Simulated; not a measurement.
# AlAs− (quartet): PBE, r2SCAN, PBE0, B3LYP, CAM-B3LYP, wB97M-V over vertical spin and charge gaps, aug-cc-pVDZ

How well do these functionals follow the top wave-function level for AlAs− (quartet) over vertical spin and charge gaps?

Program: an electronic-structure code, Gaussian basis. Level of theory: aug-cc-pVDZ, all electrons in the functionals. These are calculated values, not measurements.

The runs, in order: PBE, r2SCAN, PBE0, B3LYP, CAM-B3LYP, wB97M-V, at charge -1, quartet; charge -1, doublet; charge -1, sextet; charge 0, triplet; charge 0, quintet (not every functional at every point).

39 further runs of the same task are left out: 7 for a known fault of the program, 23 that didn't finish, 9 set aside as unsound or not needed.

### 1 The system

The geometry is a PBE0/def2-TZVPD stationary point (not a proven minimum). No spin-orbit coupling is included. The filled d shell of As may be among the frozen orbitals whatever the setting's name suggests; the logs give the count.

2 atoms, charge -1, spin multiplicity 4.

Atoms are counted from 1 here; the program's logs count them from 0.

Bond lengths: Al1–As2 2.421 Å.

No dispersion term is added; wB97M-V holds VV10 nonlocal correlation. B3LYP takes the VWN-RPA correlation.

The geometry shown and the zero of energy belong to the point charge -1, quartet. The yardstick, RCCSD(T), and other wave-function levels (R restricted, U unrestricted, valence and pair active spaces) come from earlier runs.

### 2 PBE, charge -1, quartet

Contents of in.yaml:

```yaml
crystal:
  periodic: [false, false, false]
  atoms:
    - {symbol: Al, position_ang: [0.000000, 0.000000, 0.000000]}
    - {symbol: As, position_ang: [0.000000, 0.000000, 2.421000]}
basis:
  gaussian: {orbitals: aug-cc-pVDZ}
total_charge: -1
magnetization: {spin_polarized: true, initial_magnetization: 3}
hamiltonian: {xc: {name: PBE}}
output: {orbitals: {seedname: orbitals}}
```

Started as:

```
$ dft run in.yaml --threads 1 --pin off --events-out ev --progress --plain --max-ram 2393MiB
```

Output, cut to the lines that bear on the results:

```text
Functional definition: PBE
  name "PBE"
  cite "Perdew, Burke & Ernzerhof, Phys. Rev. Lett. 77, 3865 (1996) doi:10.1103/PhysRevLett.77.3865"
  parent pbe
[...]
744 factors; their error is unknown
[...]
mean field -67423.51718584 eV, -2477.7685552781 hartree, gradient 9.7e-6 eV, S^2 3.756051; 13 other end points of the search recorded, 0 dependent functions left out
reference -67423.51722697 eV, -2477.7685567896 hartree; 25, 22 occupied and 38, 41 virtual orbitals, 744 factors
Total energy: -67423.51722697 eV, -2477.7685567896 hartree
```

It took 36 s on 1 thread of AMD EPYC, shared host.

From the report: ⟨S²⟩ of the determinant 3.756 (pure quartet: 3.75).

### 3 PBE, charge -1, doublet

Edit in.yaml of step 2 so:

```diff
@@ -8,3 +8,3 @@
 total_charge: -1
-magnetization: {spin_polarized: true, initial_magnetization: 3}
+magnetization: {spin_polarized: true, initial_magnetization: 1}
 hamiltonian: {xc: {name: PBE}}
```

The command is unchanged.

Output, cut to the lines that bear on the results:

```text
Functional definition: PBE
  name "PBE"
  cite "Perdew, Burke & Ernzerhof, Phys. Rev. Lett. 77, 3865 (1996) doi:10.1103/PhysRevLett.77.3865"
  parent pbe
[...]
744 factors; their error is unknown
[...]
mean field -67424.98356695 eV, -2477.8224437900 hartree, gradient 8.0e-6 eV, S^2 0.770677; 14 other end points of the search recorded, 0 dependent functions left out
reference -67424.98360362 eV, -2477.8224451377 hartree; 24, 23 occupied and 39, 40 virtual orbitals, 744 factors
Total energy: -67424.98360362 eV, -2477.8224451377 hartree
```

Run time: 44 s. Hardware: 1 thread of AMD EPYC, shared host.

From the report: ⟨S²⟩ of the determinant 0.771 (pure doublet: 0.75).

From charge -1, quartet: -141.5 kJ/mol.

### 4 PBE, charge -1, sextet

Edit in.yaml of step 3 so:

```diff
@@ -8,3 +8,3 @@
 total_charge: -1
-magnetization: {spin_polarized: true, initial_magnetization: 1}
+magnetization: {spin_polarized: true, initial_magnetization: 5}
 hamiltonian: {xc: {name: PBE}}
```

The command is unchanged.

Output, cut to the lines that bear on the results:

```text
Functional definition: PBE
  name "PBE"
  cite "Perdew, Burke & Ernzerhof, Phys. Rev. Lett. 77, 3865 (1996) doi:10.1103/PhysRevLett.77.3865"
  parent pbe
[...]
744 factors; their error is unknown
[...]
mean field -67421.71213841 eV, -2477.7022210086 hartree, gradient 8.9e-6 eV, S^2 8.752560; 10 other end points of the search recorded, 0 dependent functions left out
reference -67421.71218010 eV, -2477.7022225409 hartree; 26, 21 occupied and 37, 42 virtual orbitals, 744 factors
Total energy: -67421.71218010 eV, -2477.7022225409 hartree
```

Wall time 17 s (1 thread of AMD EPYC, shared host).

From the report: ⟨S²⟩ of the determinant 8.753 (pure sextet: 8.75).

From charge -1, quartet: +174.2 kJ/mol.

### 5 PBE, charge 0, triplet

Edit in.yaml of step 4 so:

```diff
@@ -7,4 +7,3 @@
   gaussian: {orbitals: aug-cc-pVDZ}
-total_charge: -1
-magnetization: {spin_polarized: true, initial_magnetization: 5}
+magnetization: {spin_polarized: true, initial_magnetization: 2}
 hamiltonian: {xc: {name: PBE}}
```

Same command.

Output, cut to the lines that bear on the results:

```text
Functional definition: PBE
  name "PBE"
  cite "Perdew, Burke & Ernzerhof, Phys. Rev. Lett. 77, 3865 (1996) doi:10.1103/PhysRevLett.77.3865"
  parent pbe
[...]
744 factors; their error is unknown
[...]
mean field -67422.99000239 eV, -2477.7491816439 hartree, gradient 8.6e-6 eV, S^2 2.009004; 11 other end points of the search recorded, 0 dependent functions left out
reference -67422.99004015 eV, -2477.7491830315 hartree; 24, 22 occupied and 39, 41 virtual orbitals, 744 factors
Total energy: -67422.99004015 eV, -2477.7491830315 hartree
```

It took 27 s on 1 thread of AMD EPYC, shared host.

From the report: ⟨S²⟩ of the determinant 2.009 (pure triplet: 2.00).

From charge -1, quartet: +50.9 kJ/mol.

### 6 PBE, charge 0, quintet

Edit in.yaml of step 5 so:

```diff
@@ -7,3 +7,3 @@
   gaussian: {orbitals: aug-cc-pVDZ}
-magnetization: {spin_polarized: true, initial_magnetization: 2}
+magnetization: {spin_polarized: true, initial_magnetization: 4}
 hamiltonian: {xc: {name: PBE}}
```

The command is unchanged.

Output, cut to the lines that bear on the results:

```text
Functional definition: PBE
  name "PBE"
  cite "Perdew, Burke & Ernzerhof, Phys. Rev. Lett. 77, 3865 (1996) doi:10.1103/PhysRevLett.77.3865"
  parent pbe
[...]
744 factors; their error is unknown
[...]
mean field -67421.15451584 eV, -2477.6817287574 hartree, gradient 8.0e-5 eV, S^2 6.003625; 1 other end points of the search recorded, 0 dependent functions left out
reference -67421.15458521 eV, -2477.6817313067 hartree; 25, 21 occupied and 38, 42 virtual orbitals, 744 factors
Total energy: -67421.15458521 eV, -2477.6817313067 hartree
```

Run time: 5.5 s. Hardware: 1 thread of AMD EPYC, shared host.

From the report: ⟨S²⟩ of the determinant 6.004 (pure quintet: 6.00).

From charge -1, quartet: +228.0 kJ/mol.

### 7 r2SCAN, charge -1, quartet

Contents of in.yaml:

```yaml
crystal:
  periodic: [false, false, false]
  atoms:
    - {symbol: Al, position_ang: [0.000000, 0.000000, 0.000000]}
    - {symbol: As, position_ang: [0.000000, 0.000000, 2.421000]}
basis:
  gaussian: {orbitals: aug-cc-pVDZ}
total_charge: -1
magnetization: {spin_polarized: true, initial_magnetization: 3}
hamiltonian: {xc: {name: r2SCAN}}
```

Launched as before.

Output, cut to the lines that bear on the results:

```text
Functional definition: r2SCAN
  name "r2SCAN"
  cite "Furness, Kaplan, Ning, Perdew & Sun, J. Phys. Chem. Lett. 11, 8208 (2020) doi:10.1021/acs.jpclett.0c02405"
  cite "Furness, Kaplan, Ning, Perdew & Sun, J. Phys. Chem. Lett. 11, 9248 (2020) doi:10.1021/acs.jpclett.0c03077"
  parent r2scan
[...]
744 factors; their error is unknown
[...]
mean field -67435.28381200 eV, -2478.2009708140 hartree, gradient 9.6e-6 eV, S^2 3.768073; 16 other end points of the search recorded, 0 dependent functions left out
reference -67435.28389470 eV, -2478.2009738531 hartree; 25, 22 occupied and 38, 41 virtual orbitals, 744 factors
Total energy: -67435.28389470 eV, -2478.2009738531 hartree
```

Wall time 98 s (1 thread of AMD EPYC, shared host).

From the report: ⟨S²⟩ of the determinant 3.768 (pure quartet: 3.75).

### 8 r2SCAN, charge -1, doublet

Edit in.yaml of step 7 so:

```diff
@@ -8,3 +8,4 @@
 total_charge: -1
-magnetization: {spin_polarized: true, initial_magnetization: 3}
+magnetization: {spin_polarized: true, initial_magnetization: 1}
 hamiltonian: {xc: {name: r2SCAN}}
+output: {forces: true}
```

Launched as before.

Output, cut to the lines that bear on the results:

```text
Functional definition: r2SCAN
  name "r2SCAN"
  cite "Furness, Kaplan, Ning, Perdew & Sun, J. Phys. Chem. Lett. 11, 8208 (2020) doi:10.1021/acs.jpclett.0c02405"
  cite "Furness, Kaplan, Ning, Perdew & Sun, J. Phys. Chem. Lett. 11, 9248 (2020) doi:10.1021/acs.jpclett.0c03077"
  parent r2scan
[...]
744 factors; their error is unknown
[...]
mean field -67436.66716269 eV, -2478.2518080143 hartree, gradient 1.4e-7 eV, S^2 0.792828; 19 other end points of the search recorded, 0 dependent functions left out
[...]
reference -67436.66721588 eV, -2478.2518099687 hartree; 24, 23 occupied and 39, 40 virtual orbitals, 744 factors
Total energy: -67436.66721588 eV, -2478.2518099687 hartree
Atom 0 at     0.000000     0.000000     0.000000 Å, force     0.000000    -0.000000     0.615711 eV/Å
Atom 1 at     0.000000     0.000000     2.421000 Å, force    -0.000000     0.000000    -0.615711 eV/Å
Dipole moment:     0.130899     0.000000     0.399391 e Å
```

Wall time 1.8 min (1 thread of AMD EPYC, shared host).

From the report: ⟨S²⟩ of the determinant 0.793 (pure doublet: 0.75).

From charge -1, quartet: -133.5 kJ/mol.

### 9 r2SCAN, charge -1, sextet

Edit in.yaml of step 8 so:

```diff
@@ -8,3 +8,3 @@
 total_charge: -1
-magnetization: {spin_polarized: true, initial_magnetization: 1}
+magnetization: {spin_polarized: true, initial_magnetization: 5}
 hamiltonian: {xc: {name: r2SCAN}}
```

The command is unchanged.

Output, cut to the lines that bear on the results:

```text
Functional definition: r2SCAN
  name "r2SCAN"
  cite "Furness, Kaplan, Ning, Perdew & Sun, J. Phys. Chem. Lett. 11, 8208 (2020) doi:10.1021/acs.jpclett.0c02405"
  cite "Furness, Kaplan, Ning, Perdew & Sun, J. Phys. Chem. Lett. 11, 9248 (2020) doi:10.1021/acs.jpclett.0c03077"
  parent r2scan
[...]
744 factors; their error is unknown
[...]
mean field -67433.61916735 eV, -2478.1397962514 hartree, gradient 2.3e-5 eV, S^2 8.756327; 3 other end points of the search recorded, 0 dependent functions left out
[...]
reference -67433.61924662 eV, -2478.1397991644 hartree; 26, 21 occupied and 37, 42 virtual orbitals, 744 factors
Total energy: -67433.61924662 eV, -2478.1397991644 hartree
Atom 0 at     0.000000     0.000000     0.000000 Å, force    -0.000000     0.000000    -1.746342 eV/Å
Atom 1 at     0.000000     0.000000     2.421000 Å, force    -0.000000    -0.000000     1.746342 eV/Å
Dipole moment:     0.000000     0.000000     1.575929 e Å
```

Run time: 24 s. Hardware: 1 thread of AMD EPYC, shared host.

From the report: ⟨S²⟩ of the determinant 8.756 (pure sextet: 8.75).

From charge -1, quartet: +160.6 kJ/mol.

### 10 r2SCAN, charge 0, triplet

Edit in.yaml of step 9 so:

```diff
@@ -7,4 +7,3 @@
   gaussian: {orbitals: aug-cc-pVDZ}
-total_charge: -1
-magnetization: {spin_polarized: true, initial_magnetization: 5}
+magnetization: {spin_polarized: true, initial_magnetization: 2}
 hamiltonian: {xc: {name: r2SCAN}}
```

Same command.

Output, cut to the lines that bear on the results:

```text
Functional definition: r2SCAN
  name "r2SCAN"
  cite "Furness, Kaplan, Ning, Perdew & Sun, J. Phys. Chem. Lett. 11, 8208 (2020) doi:10.1021/acs.jpclett.0c02405"
  cite "Furness, Kaplan, Ning, Perdew & Sun, J. Phys. Chem. Lett. 11, 9248 (2020) doi:10.1021/acs.jpclett.0c03077"
  parent r2scan
[...]
744 factors; their error is unknown
[...]
mean field -67434.66689763 eV, -2478.1782996288 hartree, gradient 7.1e-6 eV, S^2 2.023115; 10 other end points of the search recorded, 0 dependent functions left out
[...]
reference -67434.66691784 eV, -2478.1783003716 hartree; 24, 22 occupied and 39, 41 virtual orbitals, 744 factors
Total energy: -67434.66691784 eV, -2478.1783003716 hartree
Atom 0 at     0.000000     0.000000     0.000000 Å, force     0.000000    -0.000000     0.875431 eV/Å
Atom 1 at     0.000000     0.000000     2.421000 Å, force    -0.000000     0.000000    -0.875431 eV/Å
Dipole moment:    -0.000000     0.000000    -0.512125 e Å
```

It took 50 s on 1 thread of AMD EPYC, shared host.

From the report: ⟨S²⟩ of the determinant 2.023 (pure triplet: 2.00).

From charge -1, quartet: +59.5 kJ/mol.

### 11 r2SCAN, charge 0, quintet

Edit in.yaml of step 10 so:

```diff
@@ -7,4 +7,3 @@
   gaussian: {orbitals: aug-cc-pVDZ}
-magnetization: {spin_polarized: true, initial_magnetization: 2}
+magnetization: {spin_polarized: true, initial_magnetization: 4}
 hamiltonian: {xc: {name: r2SCAN}}
-output: {forces: true}
```

Launched as before.

Output, cut to the lines that bear on the results:

```text
Functional definition: r2SCAN
  name "r2SCAN"
  cite "Furness, Kaplan, Ning, Perdew & Sun, J. Phys. Chem. Lett. 11, 8208 (2020) doi:10.1021/acs.jpclett.0c02405"
  cite "Furness, Kaplan, Ning, Perdew & Sun, J. Phys. Chem. Lett. 11, 9248 (2020) doi:10.1021/acs.jpclett.0c03077"
  parent r2scan
[...]
744 factors; their error is unknown
[...]
mean field -67432.97748137 eV, -2478.1162147265 hartree, gradient 4.8e-5 eV, S^2 6.008741; 1 other end points of the search recorded, 0 dependent functions left out
reference -67432.97751738 eV, -2478.1162160499 hartree; 25, 21 occupied and 38, 42 virtual orbitals, 744 factors
Total energy: -67432.97751738 eV, -2478.1162160499 hartree
```

Run time: 16 s. Hardware: 1 thread of AMD EPYC, shared host.

From the report: ⟨S²⟩ of the determinant 6.009 (pure quintet: 6.00).

From charge -1, quartet: +222.5 kJ/mol.

### 12 PBE0, charge -1, quartet

Contents of in.yaml:

```yaml
crystal:
  periodic: [false, false, false]
  atoms:
    - {symbol: Al, position_ang: [0.000000, 0.000000, 0.000000]}
    - {symbol: As, position_ang: [0.000000, 0.000000, 2.421000]}
basis:
  gaussian: {orbitals: aug-cc-pVDZ}
total_charge: -1
magnetization: {spin_polarized: true, initial_magnetization: 3}
hamiltonian: {xc: {name: PBE0}}
output: {orbitals: {seedname: orbitals}}
```

Same command.

Output, cut to the lines that bear on the results:

```text
Functional definition: PBE0
  name "PBE0"
  cite "Adamo & Barone, J. Chem. Phys. 110, 6158 (1999) doi:10.1063/1.478522"
  cite "Perdew, Burke & Ernzerhof, Phys. Rev. Lett. 77, 3865 (1996) doi:10.1103/PhysRevLett.77.3865"
  parent pbe
[...]
699 factors; integrals over basis functions are off by at most 5.7e-4 eV
[...]
mean field -67425.84070162 eV, -2477.8539429081 hartree, gradient 2.9e-6 eV, S^2 3.761279; 14 other end points of the search recorded, 0 dependent functions left out
reference -67425.84073381 eV, -2477.8539440913 hartree; 25, 22 occupied and 38, 41 virtual orbitals, 699 factors
Total energy: -67425.84073381 eV, -2477.8539440913 hartree
```

It took 58 s on 1 thread of AMD EPYC, shared host.

From the report: ⟨S²⟩ of the determinant 3.761 (pure quartet: 3.75).

(Continued in part 2 of 3.)
